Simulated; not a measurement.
# C2H3BrF2: one molecule under many settings, part 2 of 2

Gaussian basis; the settings change from run to run. The steps go on from the part before.

**7. B2GP-PLYP/def2-mTZVP**

This run has density fitting with def2-universal-jkfit, the search for lower states set to full.

File in.yaml:

```yaml
crystal:
  periodic: [false, false, false]
  atoms:
    - {symbol: F, position_ang: [-0.300752, -0.266985, 1.681275]}
    - {symbol: C, position_ang: [0.477168, -0.173289, 0.581632]}
    - {symbol: F, position_ang: [1.126211, -1.359564, 0.440617]}
    - {symbol: C, position_ang: [-0.361624, 0.045682, -0.650173]}
    - {symbol: Br, position_ang: [-1.179490, 1.792491, -0.622419]}
    - {symbol: H, position_ang: [1.220539, 0.611715, 0.748229]}
    - {symbol: H, position_ang: [0.264475, -0.008534, -1.537568]}
    - {symbol: H, position_ang: [-1.154127, -0.698616, -0.697495]}
basis:
  gaussian: {orbitals: def2-mTZVP, fitting: {mean_field: def2-universal-jkfit}}
hamiltonian: {xc: {name: B2GP-PLYP}}
scf: {lower_state_search: full}
output: {forces: true}
```

Started as:

```sh
> dft run in.yaml --threads 4 --pin off --events-out ev --progress --plain --max-ram 10444MiB
```

The log of the run:

```text
Functional definition: B2GP-PLYP
  name "B2GP-PLYP"
  cite "Karton, Tarnopolsky, Lamère, Schatz & Martin, J. Phys. Chem. A 112, 12868 (2008) doi:10.1021/jp801805p"
  cite "Becke, Phys. Rev. A 38, 3098 (1988) doi:10.1103/PhysRevA.38.3098"
  cite "Lee, Yang & Parr, Phys. Rev. B 37, 785 (1988) doi:10.1103/PhysRevB.37.785"
  parameter a = 0.65
  parameter c = 0.36
  exchange = (1 - a)*b88_x + a*exact_x
  correlation = (1 - c)*lyp_c + c*(mp2_os + mp2_ss)
624 factors; integrals over basis functions are off by at most 1.6e0 eV
mean field evaluation 1: about -77571.5031 eV, gradient 3.3e1 eV
mean field evaluation 2: about -77571.5041 eV, gradient 3.3e1 eV
mean field evaluation 4: about -77573.3504 eV, gradient 2.7e0 eV
mean field evaluation 8: about -77573.3668 eV, gradient 6.6e-2 eV
mean field evaluation 16: about -77573.3668 eV, gradient 7.3e-6 eV
mean field -77573.36682604 eV, -2850.7686497403 hartree, gradient 7.3e-6 eV, S^2 0.000000; 0 other end points of the search recorded, 0 dependent functions left out
13 core orbitals not correlated: weight in the atoms' cores, before any rotation towards them, 1.000 or more for the frozen orbitals, at most 0.000 for the correlated occupied ones
reference -77573.36692965 eV, -2850.7686535482 hartree; 21, 21 occupied and 87, 87 virtual orbitals, 624 factors
second order -27.44746212 eV of doubles, -0.00000000 eV of singles
the calculation of the forces begins
Total energy: -77583.24801602 eV, -2851.1317767744 hartree
Atom 0 at    -0.300752    -0.266985     1.681275 Å, force    -0.247206    -0.034004     0.365136 eV/Å
Atom 1 at     0.477168    -0.173289     0.581632 Å, force     0.224874     0.563989    -0.254729 eV/Å
Atom 2 at     1.126211    -1.359564     0.440617 Å, force     0.213601    -0.368448    -0.040819 eV/Å
Atom 3 at    -0.361624     0.045682    -0.650173 Å, force     0.042875    -0.344309    -0.207718 eV/Å
Atom 4 at    -1.179490     1.792491    -0.622419 Å, force    -0.145667     0.299807    -0.000189 eV/Å
Atom 5 at     1.220539     0.611715     0.748229 Å, force    -0.148864    -0.192563    -0.026688 eV/Å
Atom 6 at     0.264475    -0.008534    -1.537568 Å, force    -0.090181    -0.021916     0.154619 eV/Å
Atom 7 at    -1.154127    -0.698616    -0.697495 Å, force     0.150570     0.097444     0.010389 eV/Å
Dipole moment:     0.134760     0.027358    -0.293860 e Å
```

Wall time 1.6 s (4 threads of Intel Xeon 6975P-C, shared host).

Largest force 0.658 eV/Å, dipole 1.56 D.

**8. B2PLYP/def2-TZVPP**

Set apart from the defaults: charge -1, multiplicity 2, a point charge of -1.00 e beside it, relativity set to none, the search for lower states set to full.

Edit in.yaml of step 7 so:

```diff
@@ -12,4 +12,6 @@
 basis:
-  gaussian: {orbitals: def2-mTZVP, fitting: {mean_field: def2-universal-jkfit}}
-hamiltonian: {xc: {name: B2GP-PLYP}}
+  gaussian: {orbitals: def2-TZVPP, point_charges: [{charge: -1.00, position_ang: [5.488, 0.142, 0.218]}]}
+total_charge: -1
+magnetization: {spin_polarized: true, initial_magnetization: 1}
+hamiltonian: {xc: {name: B2PLYP}, pseudopotentials: {relativity: none}}
 scf: {lower_state_search: full}
```

Launched as before.

The log of the run:

```text
Functional definition: B2PLYP
  name "B2PLYP"
  cite "Grimme, J. Chem. Phys. 124, 034108 (2006) doi:10.1063/1.2148954"
  cite "Becke, Phys. Rev. A 38, 3098 (1988) doi:10.1103/PhysRevA.38.3098"
  cite "Lee, Yang & Parr, Phys. Rev. B 37, 785 (1988) doi:10.1103/PhysRevB.37.785"
  parameter a = 0.53
  parameter c = 0.27
  exchange = (1 - a)*b88_x + a*exact_x
  correlation = (1 - c)*lyp_c + c*(mp2_os + mp2_ss)
1365 factors; integrals over basis functions are off by at most 8.7e-4 eV
mean field evaluation 1: about -77574.7959 eV, gradient 2.3e1 eV
mean field evaluation 2: about -77574.9584 eV, gradient 2.3e1 eV
mean field evaluation 4: about -77577.3159 eV, gradient 2.7e0 eV
mean field evaluation 8: about -77577.3550 eV, gradient 3.7e-1 eV
mean field evaluation 16: about -77577.3562 eV, gradient 3.1e-3 eV
mean field evaluation 32: about -77563.1216 eV, gradient 3.3e1 eV
mean field evaluation 64: about -77562.0986 eV, gradient 4.2e1 eV
mean field -77577.35617316 eV, -2850.9152555432 hartree, gradient 5.6e-6 eV, S^2 0.755785; 2 other end points of the search recorded, 0 dependent functions left out
13 core orbitals not correlated: weight in the atoms' cores, before any rotation towards them, 1.000 or more for the frozen orbitals, at most 0.000 for the correlated occupied ones
reference -77577.35631443 eV, -2850.9152607347 hartree; 22, 21 occupied and 179, 180 virtual orbitals, 1365 factors
second order -36.67607053 eV of doubles, -0.00000000 eV of singles
the calculation of the forces begins
Total energy: -77587.25885348 eV, -2851.2791723324 hartree
Atom 0 at    -0.300752    -0.266985     1.681275 Å, force    -0.545632    -0.208216     1.157290 eV/Å
Atom 1 at     0.477168    -0.173289     0.581632 Å, force    -0.402814     0.720212    -2.384621 eV/Å
Atom 2 at     1.126211    -1.359564     0.440617 Å, force     0.997551    -1.232316     0.752415 eV/Å
Atom 3 at    -0.361624     0.045682    -0.650173 Å, force     2.617431    -5.048224     0.376491 eV/Å
Atom 4 at    -1.179490     1.792491    -0.622419 Å, force    -3.049019     6.365925     0.036537 eV/Å
Atom 5 at     1.220539     0.611715     0.748229 Å, force    -0.034154    -0.165527     0.026169 eV/Å
Atom 6 at     0.264475    -0.008534    -1.537568 Å, force     0.113438    -0.167915     0.012174 eV/Å
Atom 7 at    -1.154127    -0.698616    -0.697495 Å, force     0.028874    -0.281519     0.003467 eV/Å
Dipole moment:     0.603864    -0.346253     0.193822 e Å
```

Run time: 16 s. Hardware: 4 threads of Intel Xeon 6975P-C, shared host; peak memory 1.1 GiB.

Largest force 7.059 eV/Å, ⟨S²⟩ 0.756.

**9. HSE06/def2-mTZVP**

Set apart from the defaults: unrestricted orbitals.

Edit in.yaml of step 8 so:

```diff
@@ -12,7 +12,5 @@
 basis:
-  gaussian: {orbitals: def2-TZVPP, point_charges: [{charge: -1.00, position_ang: [5.488, 0.142, 0.218]}]}
-total_charge: -1
-magnetization: {spin_polarized: true, initial_magnetization: 1}
-hamiltonian: {xc: {name: B2PLYP}, pseudopotentials: {relativity: none}}
-scf: {lower_state_search: full}
+  gaussian: {orbitals: def2-mTZVP}
+magnetization: {spin_polarized: true, initial_magnetization: 0}
+hamiltonian: {xc: {name: HSE06}}
 output: {forces: true}
```

Launched as before.

The log of the run:

```text
Functional definition: HSE06
  name "HSE06"
  cite "Heyd, Scuseria & Ernzerhof, J. Chem. Phys. 118, 8207 (2003) doi:10.1063/1.1564060"
  cite "Krukau, Vydrov, Izmaylov & Scuseria, J. Chem. Phys. 125, 224106 (2006) doi:10.1063/1.2404663"
  cite "Heyd & Scuseria, J. Chem. Phys. 120, 7274 (2004) doi:10.1063/1.1668634"
  cite "Ernzerhof & Perdew, J. Chem. Phys. 109, 3313 (1998) doi:10.1063/1.476928"
  cite "Perdew, Burke & Ernzerhof, Phys. Rev. Lett. 77, 3865 (1996) doi:10.1103/PhysRevLett.77.3865"
  parent pbe
  parameter a = 0.25
  parameter omega = 0.11/bohr
  # The whole range is PBE's own exchange, as in plane waves. The composition of these papers is wPBEh.
  exchange = pbe_x - a*pbe_x_sr(omega) + a*exact_x_sr(omega)
  correlation = pbe_c
1073 factors; integrals over basis functions are off by at most 1.1e-3 eV
91 factors; integrals over basis functions are off by at most 3.1e-7 eV
mean field evaluation 1: about -77586.0821 eV, gradient 3.1e1 eV
mean field evaluation 2: about -77583.2739 eV, gradient 3.9e1 eV
mean field evaluation 4: about -77589.8651 eV, gradient 1.5e0 eV
mean field evaluation 8: about -77589.8990 eV, gradient 3.7e-2 eV
mean field evaluation 16: about -77589.8990 eV, gradient 2.7e-5 eV
mean field -77589.89899889 eV, -2851.3761958868 hartree, gradient 2.7e-5 eV, S^2 0.000000; 0 other end points of the search recorded, 0 dependent functions left out
the calculation of the forces begins
reference -77589.89903009 eV, -2851.3761970332 hartree; 34, 34 occupied and 87, 87 virtual orbitals, 1073 factors
Total energy: -77589.89903009 eV, -2851.3761970332 hartree
Atom 0 at    -0.300752    -0.266985     1.681275 Å, force    -0.098592    -0.006677     0.162742 eV/Å
Atom 1 at     0.477168    -0.173289     0.581632 Å, force     0.044533     0.149692    -0.076641 eV/Å
Atom 2 at     1.126211    -1.359564     0.440617 Å, force     0.100967    -0.153785    -0.027308 eV/Å
Atom 3 at    -0.361624     0.045682    -0.650173 Å, force     0.034219    -0.085779    -0.035888 eV/Å
Atom 4 at    -1.179490     1.792491    -0.622419 Å, force    -0.077221     0.150188    -0.013382 eV/Å
Atom 5 at     1.220539     0.611715     0.748229 Å, force    -0.017386    -0.029071    -0.008721 eV/Å
Atom 6 at     0.264475    -0.008534    -1.537568 Å, force    -0.011809    -0.021649     0.010702 eV/Å
Atom 7 at    -1.154127    -0.698616    -0.697495 Å, force     0.025290    -0.002919    -0.011503 eV/Å
Dipole moment:     0.131413     0.017471    -0.284309 e Å
```

Run time: 1.6 s. Hardware: 4 threads of Intel Xeon 6975P-C, shared host.

Largest force 0.190 eV/Å, dipole 1.51 D, ⟨S²⟩ 0.000.

**10. PBE/pcseg-2**

Set apart from the defaults: unrestricted orbitals, D3(BJ) dispersion.

Edit in.yaml of step 9 so:

```diff
@@ -12,5 +12,4 @@
 basis:
-  gaussian: {orbitals: def2-mTZVP}
+  gaussian: {orbitals: pcseg-2}
 magnetization: {spin_polarized: true, initial_magnetization: 0}
-hamiltonian: {xc: {name: HSE06}}
-output: {forces: true}
+hamiltonian: {xc: {name: PBE}, dispersion: d3bj}
```

Launched as before.

The log of the run:

```text
Functional definition: PBE
  name "PBE"
  cite "Perdew, Burke & Ernzerhof, Phys. Rev. Lett. 77, 3865 (1996) doi:10.1103/PhysRevLett.77.3865"
  parent pbe
  parameter kappa = 0.804
  parameter beta = 0.06672455060314922
  exchange = pbe_x(kappa = kappa, mu = beta*pi^2/3)
  correlation = pbe_c(beta = beta)
1155 factors; their error is unknown
mean field evaluation 1: about -77581.6777 eV, gradient 4.2e1 eV
mean field evaluation 2: about -77568.2210 eV, gradient 6.3e1 eV
mean field evaluation 4: about -77589.2942 eV, gradient 4.1e0 eV
mean field evaluation 8: about -77589.3548 eV, gradient 2.7e-1 eV
mean field evaluation 16: about -77589.2735 eV, gradient 5.4e-4 eV
mean field -77589.27345153 eV, -2851.3532074451 hartree, gradient 8.5e-6 eV, S^2 0.000000; 0 other end points of the search recorded, 0 dependent functions left out
reference -77589.27348859 eV, -2851.3532088072 hartree; 34, 34 occupied and 171, 171 virtual orbitals, 1155 factors
Total energy: -77589.42518348 eV, -2851.3587834917 hartree
```

It took 1.4 s on 4 threads of Intel Xeon 6975P-C, shared host.

⟨S²⟩ 0.000.

**11. The runs in one table**

```csv
level,charge,multiplicity,geometry,functions,energy (eV),time
r2SCAN0/6-31G,0,1,relaxed,71,-77585.848,0.95 s
PBE0-DH/aug-pcseg-2,0,1,relaxed,312,-77588.867,19 s
BHLYP/cc-pVTZ,0,1,shaken,205,-77587.051,1 s
r2SCAN0/def2-SVP,-1,2,relaxed,103,-77581.819,1.9 s
wB97X-V/def2-SVP,0,1,relaxed,103,-77579.960,11 s
B2GP-PLYP/def2-mTZVP,0,1,relaxed,121,-77583.248,1.6 s
B2PLYP/def2-TZVPP,-1,2,"relaxed, point charge",214,-77587.259,16 s
HSE06/def2-mTZVP,0,1,relaxed,121,-77589.899,1.6 s
PBE/pcseg-2,0,1,relaxed,205,-77589.425,1.4 s
```

**12. What came out**

What follows sums up all 2 parts.

```
                                         quantity                      value
                                             runs                          9
                                         quickest      r2SCAN0/6-31G, 0.95 s
                                          slowest  PBE0-DH/aug-pcseg-2, 19 s
spread of total energies, same state and geometry                     9.9 eV
                  dipole, same state and geometry             1.42 to 1.72 D
```

What this shows: Run time spans a factor of 19, from r2SCAN0/6-31G to PBE0-DH/aug-pcseg-2. The jobs differ in tasks and options as well as level. Total energies at one charge and spin differ by 10 eV between levels, so only differences within one level mean anything. At the PBE0-D4/def2-TZVP geometry and in the same state, runs without warnings or point charges leave forces up to 2.13 eV/Å (r2SCAN0/6-31G). At that geometry and state the dipole changes by 21 % between the lowest and highest value.
